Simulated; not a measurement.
**Te2Mo: a one-atom displacement scan**

The task, for Te2Mo: map the energy as atom 5 (Mo) is pushed off its site.

Program: an electronic-structure code. Level of theory: DFT r2SCAN, scalar-relativistic, plane waves, PAW. These are calculated values, not measurements.

## Step 1: Starting point

It takes space group P6_3/mmc (No. 194, hexagonal). Conventional cell: a = 3.518 Å, b = 3.518 Å, c = 13.974 Å, α = 90.00°, β = 90.00°, γ = 120.00°. Te (site symmetry 3m) is surrounded by 3 Mo at 2.72 Å. Mo (site symmetry -6m2) is surrounded by 6 Te at 2.72 Å.

As a file:

```
Te Mo
1.0
     3.51820    0.00000    0.00000
    -1.75910    3.04685    0.00000
     0.00000    0.00000   13.97360
Te Mo
4 2
Direct
  0.33333 0.66667 0.62100
  0.66667 0.33333 0.12100
  0.33333 0.66667 0.87900
  0.66667 0.33333 0.37900
  0.33333 0.66667 0.25000
  0.66667 0.33333 0.75000
```

The structure comes from the Crystallography Open Database.

## Step 2: A first look at the start

Contents of input.yaml:

```yaml
crystal:
  lattice:
    - [3.5181997508, 0.0, 0.0]
    - [-1.7590998754, 3.0468503597, 0.0]
    - [0.0, 0.0, 13.9736]
  atoms:
    - { symbol: Te, position: [0.3333333333, 0.6666666667, 0.621] }
    - { symbol: Te, position: [0.6666666667, 0.3333333333, 0.121] }
    - { symbol: Te, position: [0.3333333333, 0.6666666667, 0.879] }
    - { symbol: Te, position: [0.6666666667, 0.3333333333, 0.379] }
    - { symbol: Mo, position: [0.3333333333, 0.6666666667, 0.25] }
    - { symbol: Mo, position: [0.6666666667, 0.3333333333, 0.75] }
basis:
  ecutwfc: 500
kpoints:
  mp_grid: { grid: [6, 6, 2] }
hamiltonian:
  xc: r2scan
scf:
  occupations: { method: gaussian, width: 0.1 }
output:
  forces: true
  stress: true
  eigenvalues: true
```

On the command line:

```console
$ dft run input.yaml --threads 2 --pin off --max-ram 5120MiB --backend cpu --events-out ev --progress --plain --runs-dir out
```

What it wrote, shortened:

```text
Warning: RAYON_NUM_THREADS=2 ignored (pool sized by the plan → 2); use --threads N
[...]
Pseudopotentials: kind: paw
Pseudopotential: Te, paw, valence charge 16, recommended cutoff 500 eV (meta_gga), Te.paw
Pseudopotential: Mo, paw, valence charge 14, recommended cutoff 500 eV (meta_gga), Mo.paw
Functional definition: r2SCAN
[...]
Crystal: 6 atoms, lattice volume = 149.789 Å³
Basis set: ecut = 500 eV, 3795 PW (Γ), exchange–correlation on 108×108×432 points (64 copies of the dense FFT grid, shifted against one another)
Bands: 56, of which v1, the nominal top of the filled ones, is band 46 counted from 1 (45 counted from 0)
Symmetry: 24 space group operations
Space group: P63/mmc (ITA 194), of the structure as read, at distance tolerance 5.3e-5 Å
k-points: 14 of 72
[...]
SCF iter   1: F=—  HF=-37916.158043 eV  |F-HF|=—  |Δ(HF+E_count)|=         —  Δρ=8.62e-3  dr2=2.12e-1  dr2_τ=3.92e-2  ethr=1.77e-3  ⟨swp⟩=7.3  Hψ=3051  notcnv=0
[...]
SCF iter   7: F=-37916.225169 eV  HF=-37916.225169 eV  |F-HF|=1.77e-8  |Δ(HF+E_count)|=   5.87e-7  Δρ=4.28e-6  dr2=2.31e-8  dr2_τ=1.73e-9  ethr=1.09e-10  ⟨swp⟩=8.2  Hψ=3138  notcnv=0
[...]
SCF converged after 7 iterations
Free energy (F): -37916.225169 eV
[...]
E sigma→0 (E₀):  -37916.225169 eV
Fermi energy:    12.846254 eV
[...]
--- Forces (eV/Å), atoms counted from 1 ---
  atom   1  Te    -0.00000000     0.00000000     0.07403738
  atom   2  Te    -0.00000000    -0.00000000     0.07403738
  atom   3  Te    -0.00000000     0.00000000    -0.07403738
  atom   4  Te    -0.00000000    -0.00000000    -0.07403738
  atom   5  Mo     0.00000000     0.00000000    -0.00000000
  atom   6  Mo     0.00000000    -0.00000000     0.00000000
[...]
--- Stress (GPa, compression-positive) ---
        2.476263       0.000000      -0.000000
        0.000000       2.476263       0.000000
       -0.000000       0.000000       1.755390
  P = ⅓ Tr σ = 2.2360 GPa (22.360 kbar)
--- Band table (eV; the first three rows and the last of 14) ---
[...]
```


No relaxation comes first: the listed cell is the starting point.

## Step 3: The reference: the undisturbed cell on the scan's mesh

input.yaml: that of step 2 with these lines changed.

```diff
@@ -15,3 +15,3 @@
 kpoints:
-  mp_grid: { grid: [6, 6, 2] }
+  mp_grid: { grid: [12, 12, 2] }
 hamiltonian:
@@ -19,3 +19,3 @@
 scf:
-  occupations: { method: gaussian, width: 0.1 }
+  occupations: { method: gaussian, width: 0.05 }
 output:
```

On the command line:

```console
$ dft run input.yaml --threads 2 --pin off --max-ram 5120MiB --backend cpu --events-out ev --progress --plain --runs-dir out
```

What it wrote, shortened:

```text
Warning: RAYON_NUM_THREADS=2 ignored (pool sized by the plan → 2); use --threads N
[...]
[... 4 set-up lines as earlier in the session ...]
[...]
Crystal: 6 atoms, lattice volume = 149.789 Å³
Basis set: ecut = 500 eV, 3795 PW (Γ), exchange–correlation on 108×108×432 points (64 copies of the dense FFT grid, shifted against one another)
Bands: 56, of which v1, the nominal top of the filled ones, is band 46 counted from 1 (45 counted from 0)
[... 2 set-up lines as earlier in the session ...]
k-points: 38 of 288
[...]
SCF iter   1: F=—  HF=-37916.159073 eV  |F-HF|=—  |Δ(HF+E_count)|=         —  Δρ=8.63e-3  dr2=2.12e-1  dr2_τ=3.93e-2  ethr=1.77e-3  ⟨swp⟩=7.7  Hψ=8433  notcnv=0  defer=1
[...]
SCF iter   7: F=-37916.226101 eV  HF=-37916.226101 eV  |F-HF|=1.65e-8  |Δ(HF+E_count)|=   5.98e-7  Δρ=4.24e-6  dr2=2.35e-8  dr2_τ=1.78e-9  ethr=1.09e-10  ⟨swp⟩=11.2  Hψ=9116  notcnv=0
[...]
SCF converged after 7 iterations
Free energy (F): -37916.226101 eV
[...]
E sigma→0 (E₀):  -37916.226101 eV
Fermi energy:    12.818488 eV
[...]
--- Forces (eV/Å), atoms counted from 1 ---
  atom   1  Te     0.00000000     0.00000000     0.07795250
  atom   2  Te    -0.00000000    -0.00000000     0.07795250
  atom   3  Te     0.00000000     0.00000000    -0.07795250
  atom   4  Te    -0.00000000    -0.00000000    -0.07795250
  atom   5  Mo    -0.00000000     0.00000000     0.00000000
  atom   6  Mo    -0.00000000    -0.00000000    -0.00000000
[...]
--- Stress (GPa, compression-positive) ---
        2.469234       0.000000      -0.000000
       -0.000000       2.469234      -0.000000
       -0.000000      -0.000000       1.771547
  P = ⅓ Tr σ = 2.2367 GPa (22.367 kbar)
--- Band table (eV; the first three rows and the last of 38) ---
[...]
```

Hardware: 2 threads of Intel Xeon at 2.50GHz (Skylake/Cascade Lake), shared host; peak memory 0.92 GiB.

Reference values: F = -37916.2261 eV; pressure 2.24 GPa; largest force 0.078 eV/Å; gap on the mesh 0.87 eV.

## Step 4: The scan: a one-atom displacement scan

Atom 5 (Mo) is moved by x along the Cartesian unit vector (0.577, 0.577, 0.577); the cell and all other atoms stay fixed. Forces below are components along that vector, summed over the moved atoms. In a periodic cell its images move with it.

## Step 5: At x = -0.100 Å

input.yaml: that of step 3 with these lines changed.

```diff
@@ -10,3 +10,3 @@
     - { symbol: Te, position: [0.6666666667, 0.3333333333, 0.379] }
-    - { symbol: Mo, position: [0.3333333333, 0.6666666667, 0.25] }
+    - { symbol: Mo, position: [0.3074484016, 0.6477175815, 0.2458682783] }
     - { symbol: Mo, position: [0.6666666667, 0.3333333333, 0.75] }
@@ -24 +24,5 @@
   eigenvalues: true
+  write_density: true
+  write_potential: true
+  elf: true
+  volumetric_format: npy
```

On the command line:

```console
$ dft run input.yaml --threads 2 --pin off --max-ram 5120MiB --backend cpu --events-out ev --progress --plain --runs-dir out
```

What it wrote, shortened:

```text
Warning: RAYON_NUM_THREADS=2 ignored (pool sized by the plan → 2); use --threads N
[...]
[... 4 set-up lines as earlier in the session ...]
[...]
Crystal: 6 atoms, lattice volume = 149.789 Å³
Basis set: ecut = 500 eV, 3795 PW (Γ), exchange–correlation on 108×108×432 points (64 copies of the dense FFT grid, shifted against one another)
Bands: 56, of which v1, the nominal top of the filled ones, is band 46 counted from 1 (45 counted from 0)
Symmetry: 1 space group operations
Space group: P1 (ITA 1), of the structure as read, at distance tolerance 5.3e-5 Å
k-points: 148 of 288 (time reversal used)
[...]
SCF iter   1: F=—  HF=-37916.072756 eV  |F-HF|=—  |Δ(HF+E_count)|=         —  Δρ=8.65e-3  dr2=2.13e-1  dr2_τ=3.94e-2  ethr=1.77e-3  ⟨swp⟩=7.7  Hψ=32899  notcnv=0  defer=5
[...]
SCF iter   9: F=-37916.139697 eV  HF=-37916.139696 eV  |F-HF|=1.32e-8  |Δ(HF+E_count)|=   1.95e-7  Δρ=2.72e-6  dr2=7.50e-9  dr2_τ=4.93e-10  ethr=1.09e-10  ⟨swp⟩=15.6  Hψ=58651  notcnv=0
[...]
SCF converged after 9 iterations
Free energy (F): -37916.139697 eV
[...]
E sigma→0 (E₀):  -37916.139697 eV
Fermi energy:    12.831595 eV
[...]
--- Forces (eV/Å), atoms counted from 1 ---
  atom   1  Te    -0.00369321    -0.00347150     0.08146049
  atom   2  Te    -0.49686319    -0.47329577    -0.66154375
  atom   3  Te    -0.00359108    -0.00334568    -0.07317244
  atom   4  Te    -0.37943974    -0.36799680    -0.59941451
  atom   5  Mo     0.88688189     0.85145725     1.27532908
  atom   6  Mo    -0.00330242    -0.00335555    -0.02267148
[...]
--- Stress (GPa, compression-positive) ---
        3.044068       0.410050       0.171738
        0.410050       2.203405       0.150076
        0.171738       0.150076       2.106780
  P = ⅓ Tr σ = 2.4514 GPa (24.514 kbar)
--- Band table (eV; the first three rows and the last of 148) ---
[...]
```

Run time: 3.8 min. Hardware: 2 threads of Intel Xeon at 2.50GHz (Skylake/Cascade Lake), shared host; peak memory 1.4 GiB.

Density in a lattice plane of the grid's cell (edges 3.52 and 13.97 Å, at 0.333 of the third edge), which holds Te and Mo.

Ten even steps from ' ' (0.04 e/Å³) to '@' (12.57 e/Å³):
```
            
            
            
        ::  
      --==--
        ::  
            
            
            
            
            
      ::@@::
      ..##..
            
            
            
      ..##..
      ::@@::
            
            
```
Columns run along the first of these edges and rows up along the second, over one cell in 6 and 20 even steps from the bottom left corner. Atoms in the plane (fractional): Te at (0.67, 0.12), Te at (0.67, 0.38), Mo at (0.67, 0.75).

ELF in the same plane.

Ten even steps from ' ' (0.00) to '@' (0.74):
```
**@@**..  ..
######==..==
##**##++::++
==##==++@@++
::==::@@--@@
==##==++@@++
%%**%%++::++
######==..==
**@@**..  ..
  ..  ::++::
**  **@@%%@@
##::##==  ==
%%--%%==  ==
==..==##++##
::==::::::::
--..==##++##
%%--%%==  ==
##::##==  ==
**  **@@%%@@
  ..  ::**::
```
Columns run along the first of these edges and rows up along the second, over one cell in 6 and 20 even steps from the bottom left corner. Atoms in the plane (fractional): Te at (0.67, 0.12), Te at (0.67, 0.38), Mo at (0.67, 0.75).

Both are smooth fields of the valence electrons: close to the nuclei they are not physical.

Maxima of ELF outside the ion cores: 0.82 beside Te, off the lines to its neighbours, 1.3 Å from Te; 0.67 on the Te–Mo line, 1.2 Å from Te.

## Step 6: At x = 0.067 Å

input.yaml: that of step 5 with these lines changed.

```diff
@@ -10,3 +10,3 @@
     - { symbol: Te, position: [0.6666666667, 0.3333333333, 0.379] }
-    - { symbol: Mo, position: [0.3074484016, 0.6477175815, 0.2458682783] }
+    - { symbol: Mo, position: [0.3505985828, 0.6793057065, 0.2527558584] }
     - { symbol: Mo, position: [0.6666666667, 0.3333333333, 0.75] }
@@ -24,5 +24 @@
   eigenvalues: true
-  write_density: true
-  write_potential: true
-  elf: true
-  volumetric_format: npy
```

On the command line:

```console
$ dft run input.yaml --threads 2 --pin off --max-ram 5120MiB --backend cpu --events-out ev --progress --plain --runs-dir out
```

What it wrote, shortened:

```text
[...]
SCF converged after 9 iterations
Free energy (F): -37916.188219 eV
[...]
E sigma→0 (E₀):  -37916.188219 eV
Fermi energy:    12.823977 eV
[...]
--- Forces (eV/Å), atoms counted from 1 ---
  atom   1  Te     0.00214839     0.00225621     0.07491452
  atom   2  Te     0.25091861     0.25675744     0.44876359
  atom   3  Te     0.00221219     0.00231304    -0.08044872
  atom   4  Te     0.29410124     0.30352638     0.38736186
  atom   5  Mo    -0.55163241    -0.56708159    -0.84576271
  atom   6  Mo     0.00225337     0.00223001     0.01517753
[...]
--- Stress (GPa, compression-positive) ---
        2.260620      -0.280143       0.060230
       -0.280143       2.811701       0.066648
        0.060230       0.066648       1.915942
  P = ⅓ Tr σ = 2.3294 GPa (23.294 kbar)
--- Band table (eV; the first three rows and the last of 148) ---
[...]
```

Run time: 3.1 min. Hardware: 2 threads of Intel Xeon at 2.50GHz (Skylake/Cascade Lake), shared host; peak memory 1.4 GiB.

## Step 7: Point x = -0.033 Å

input.yaml: that of step 6 with these lines changed.

```diff
@@ -10,3 +10,3 @@
     - { symbol: Te, position: [0.6666666667, 0.3333333333, 0.379] }
-    - { symbol: Mo, position: [0.3505985828, 0.6793057065, 0.2527558584] }
+    - { symbol: Mo, position: [0.3247136511, 0.6603566213, 0.2486241367] }
     - { symbol: Mo, position: [0.6666666667, 0.3333333333, 0.75] }
@@ -24 +24,5 @@
   eigenvalues: true
+  write_density: true
+  write_potential: true
+  elf: true
+  volumetric_format: npy
```

On the command line:

```console
$ dft run input.yaml --threads 2 --pin off --max-ram 5120MiB --backend cpu --events-out ev --progress --plain --runs-dir out
```

What it wrote, shortened:

```text
Warning: RAYON_NUM_THREADS=2 ignored (pool sized by the plan → 2); use --threads N
[...]
[... 4 set-up lines as earlier in the session ...]
[...]
Crystal: 6 atoms, lattice volume = 149.789 Å³
Basis set: ecut = 500 eV, 3795 PW (Γ), exchange–correlation on 108×108×432 points (64 copies of the dense FFT grid, shifted against one another)
Bands: 56, of which v1, the nominal top of the filled ones, is band 46 counted from 1 (45 counted from 0)
[... 2 set-up lines as earlier in the session ...]
k-points: 148 of 288 (time reversal used)
[...]
SCF iter   1: F=—  HF=-37916.149553 eV  |F-HF|=—  |Δ(HF+E_count)|=         —  Δρ=8.64e-3  dr2=2.12e-1  dr2_τ=3.93e-2  ethr=1.77e-3  ⟨swp⟩=7.7  Hψ=32851  notcnv=0  defer=6
[...]
SCF iter   9: F=-37916.216593 eV  HF=-37916.216593 eV  |F-HF|=2.76e-8  |Δ(HF+E_count)|=   6.03e-8  Δρ=3.44e-6  dr2=4.45e-8  dr2_τ=2.05e-10  ethr=1.09e-10  ⟨swp⟩=14.4  Hψ=58467  notcnv=0
[...]
SCF converged after 9 iterations
Free energy (F): -37916.216593 eV
[...]
E sigma→0 (E₀):  -37916.216593 eV
Fermi energy:    12.819705 eV
[...]
--- Forces (eV/Å), atoms counted from 1 ---
  atom   1  Te    -0.00117666    -0.00115108     0.07926763
  atom   2  Te    -0.14766597    -0.14556320    -0.14203862
  atom   3  Te    -0.00116323    -0.00113678    -0.07650657
  atom   4  Te    -0.13557543    -0.13391807    -0.27418406
  atom   5  Mo     0.28668581     0.28287925     0.42105315
  atom   6  Mo    -0.00110518    -0.00111095    -0.00759283
[...]
--- Stress (GPa, compression-positive) ---
        2.622266       0.135053       0.017391
        0.135053       2.349859       0.016593
        0.017391       0.016593       1.808202
  P = ⅓ Tr σ = 2.2601 GPa (22.601 kbar)
--- Band table (eV; the first three rows and the last of 148) ---
[...]
```

It took 3.9 min on 2 threads of Intel Xeon at 2.50GHz (Skylake/Cascade Lake), shared host; peak memory 1.4 GiB.

Density in a lattice plane of the grid's cell (edges 3.52 and 13.97 Å, at 0.333 of the third edge), which holds Te and Mo.

Ten even steps from ' ' (0.04 e/Å³) to '@' (12.57 e/Å³):
```
            
            
            
        ::  
      --==--
        ::  
            
            
            
            
            
      ::@@::
      ..##..
            
            
            
      ..##..
      ::@@::
            
            
```
Columns run along the first of these edges and rows up along the second, over one cell in 6 and 20 even steps from the bottom left corner. Atoms in the plane (fractional): Te at (0.67, 0.12), Te at (0.67, 0.38), Mo at (0.67, 0.75).

ELF in the same plane.

Ten even steps from '0' (0.00) to '9' (0.74):
```
696101
777414
867525
474595
242939
474595
868525
777414
696101
010262
606989
727404
838404
414757
242222
414757
838404
727404
606989
010262
```
Columns run along the first of these edges and rows up along the second, over one cell in 6 and 20 even steps from the bottom left corner. Atoms in the plane (fractional): Te at (0.67, 0.12), Te at (0.67, 0.38), Mo at (0.67, 0.75).

Both are smooth fields of the valence electrons: close to the nuclei they are not physical.

The highest ELF values outside the cores: 0.82 beside Te, off the lines to its neighbours, 1.3 Å from Te; 0.66 on the Te–Mo line, 1.2 Å from Te.

## Step 8: x = 0.100 Å

input.yaml: that of step 7 with these lines changed.

```diff
@@ -10,3 +10,3 @@
     - { symbol: Te, position: [0.6666666667, 0.3333333333, 0.379] }
-    - { symbol: Mo, position: [0.3247136511, 0.6603566213, 0.2486241367] }
+    - { symbol: Mo, position: [0.359218265, 0.6856157518, 0.2541317217] }
     - { symbol: Mo, position: [0.6666666667, 0.3333333333, 0.75] }
@@ -24,5 +24 @@
   eigenvalues: true
-  write_density: true
-  write_potential: true
-  elf: true
-  volumetric_format: npy
```

On the command line:

```console
$ dft run input.yaml --threads 2 --pin off --max-ram 5120MiB --backend cpu --events-out ev --progress --plain --runs-dir out
```

What it wrote, shortened:

```text
[...]
SCF converged after 9 iterations
Free energy (F): -37916.141059 eV
[...]
E sigma→0 (E₀):  -37916.141059 eV
Fermi energy:    12.831389 eV
[...]
--- Forces (eV/Å), atoms counted from 1 ---
  atom   1  Te     0.00310120     0.00334673     0.07312555
  atom   2  Te     0.35652247     0.36794748     0.60185355
  atom   3  Te     0.00325076     0.00347256    -0.08143002
  atom   4  Te     0.44970513     0.47325244     0.65767271
  atom   5  Mo    -0.81597984    -0.85136676    -1.27388818
  atom   6  Mo     0.00340881     0.00335550     0.02267864
[...]
--- Stress (GPa, compression-positive) ---
        2.199436      -0.430158       0.128433
       -0.430158       3.039150       0.150094
        0.128433       0.150093       2.094095
  P = ⅓ Tr σ = 2.4442 GPa (24.442 kbar)
--- Band table (eV; the first three rows and the last of 148) ---
[...]
```

Run time: 2.8 min. Hardware: 2 threads of Intel Xeon at 2.50GHz (Skylake/Cascade Lake), shared host; peak memory 1.4 GiB.

## Step 9: At x = -0.067 Å

input.yaml: that of step 8 with these lines changed.

```diff
@@ -10,3 +10,3 @@
     - { symbol: Te, position: [0.6666666667, 0.3333333333, 0.379] }
-    - { symbol: Mo, position: [0.359218265, 0.6856157518, 0.2541317217] }
+    - { symbol: Mo, position: [0.3160680839, 0.6540276269, 0.2472441416] }
     - { symbol: Mo, position: [0.6666666667, 0.3333333333, 0.75] }
```

On the command line:

```console
$ dft run input.yaml --threads 2 --pin off --max-ram 5120MiB --backend cpu --events-out ev --progress --plain --runs-dir out
```

What it wrote, shortened:

```text
[...]
SCF converged after 9 iterations
Free energy (F): -37916.187822 eV
[...]
E sigma→0 (E₀):  -37916.187822 eV
Fermi energy:    12.823980 eV
[...]
--- Forces (eV/Å), atoms counted from 1 ---
  atom   1  Te    -0.00241372    -0.00231291     0.08045790
  atom   2  Te    -0.31296259    -0.30353491    -0.38842867
  atom   3  Te    -0.00236391    -0.00225609    -0.07492638
  atom   4  Te    -0.26260803    -0.25676680    -0.44797955
  atom   5  Mo     0.58255351     0.56709929     0.84604727
  atom   6  Mo    -0.00220694    -0.00223009    -0.01517613
[...]
--- Stress (GPa, compression-positive) ---
        2.813103       0.271033       0.073064
        0.271033       2.261837       0.066646
        0.073064       0.066646       1.919683
  P = ⅓ Tr σ = 2.3315 GPa (23.315 kbar)
--- Band table (eV; the first three rows and the last of 148) ---
[...]
```

Run time: 3 min. Hardware: 2 threads of Intel Xeon at 2.50GHz (Skylake/Cascade Lake), shared host; peak memory 1.4 GiB.

## Step 10: Point x = 0.033 Å

input.yaml: that of step 9 with these lines changed.

```diff
@@ -10,3 +10,3 @@
     - { symbol: Te, position: [0.6666666667, 0.3333333333, 0.379] }
-    - { symbol: Mo, position: [0.3160680839, 0.6540276269, 0.2472441416] }
+    - { symbol: Mo, position: [0.3419530156, 0.672976712, 0.2513758633] }
     - { symbol: Mo, position: [0.6666666667, 0.3333333333, 0.75] }
```

On the command line:

```console
$ dft run input.yaml --threads 2 --pin off --max-ram 5120MiB --backend cpu --events-out ev --progress --plain --runs-dir out
```

What it wrote, shortened:

```text
Warning: RAYON_NUM_THREADS=2 ignored (pool sized by the plan → 2); use --threads N
[...]
[... 4 set-up lines as earlier in the session ...]
[...]
Crystal: 6 atoms, lattice volume = 149.789 Å³
Basis set: ecut = 500 eV, 3795 PW (Γ), exchange–correlation on 108×108×432 points (64 copies of the dense FFT grid, shifted against one another)
Bands: 56, of which v1, the nominal top of the filled ones, is band 46 counted from 1 (45 counted from 0)
[... 2 set-up lines as earlier in the session ...]
k-points: 148 of 288 (time reversal used)
[...]
SCF iter   1: F=—  HF=-37916.149601 eV  |F-HF|=—  |Δ(HF+E_count)|=         —  Δρ=8.64e-3  dr2=2.12e-1  dr2_τ=3.93e-2  ethr=1.77e-3  ⟨swp⟩=7.7  Hψ=32848  notcnv=0  defer=6
[...]
SCF iter   9: F=-37916.216642 eV  HF=-37916.216642 eV  |F-HF|=4.42e-8  |Δ(HF+E_count)|=   5.36e-8  Δρ=3.98e-6  dr2=6.38e-8  dr2_τ=2.34e-10  ethr=1.09e-10  ⟨swp⟩=10.3  Hψ=33883  notcnv=0
[...]
SCF converged after 9 iterations
Free energy (F): -37916.216642 eV
[...]
E sigma→0 (E₀):  -37916.216642 eV
Fermi energy:    12.819723 eV
[...]
--- Forces (eV/Å), atoms counted from 1 ---
  atom   1  Te     0.00111022     0.00113670     0.07649711
  atom   2  Te     0.13226003     0.13391727     0.27429853
  atom   3  Te     0.00112539     0.00115100    -0.07926028
  atom   4  Te     0.14345969     0.14556240     0.14190788
  atom   5  Mo    -0.27907156    -0.28287783    -0.42103584
  atom   6  Mo     0.00111659     0.00111088     0.00759369
[...]
--- Stress (GPa, compression-positive) ---
        2.349709      -0.137348       0.015795
       -0.137348       2.622104       0.016593
        0.015795       0.016593       1.807727
  P = ⅓ Tr σ = 2.2598 GPa (22.598 kbar)
--- Band table (eV; the first three rows and the last of 148) ---
[...]
```

Wall time 3.3 min (2 threads of Intel Xeon at 2.50GHz (Skylake/Cascade Lake), shared host); peak memory 1.4 GiB.

[end of part 1 of 2]
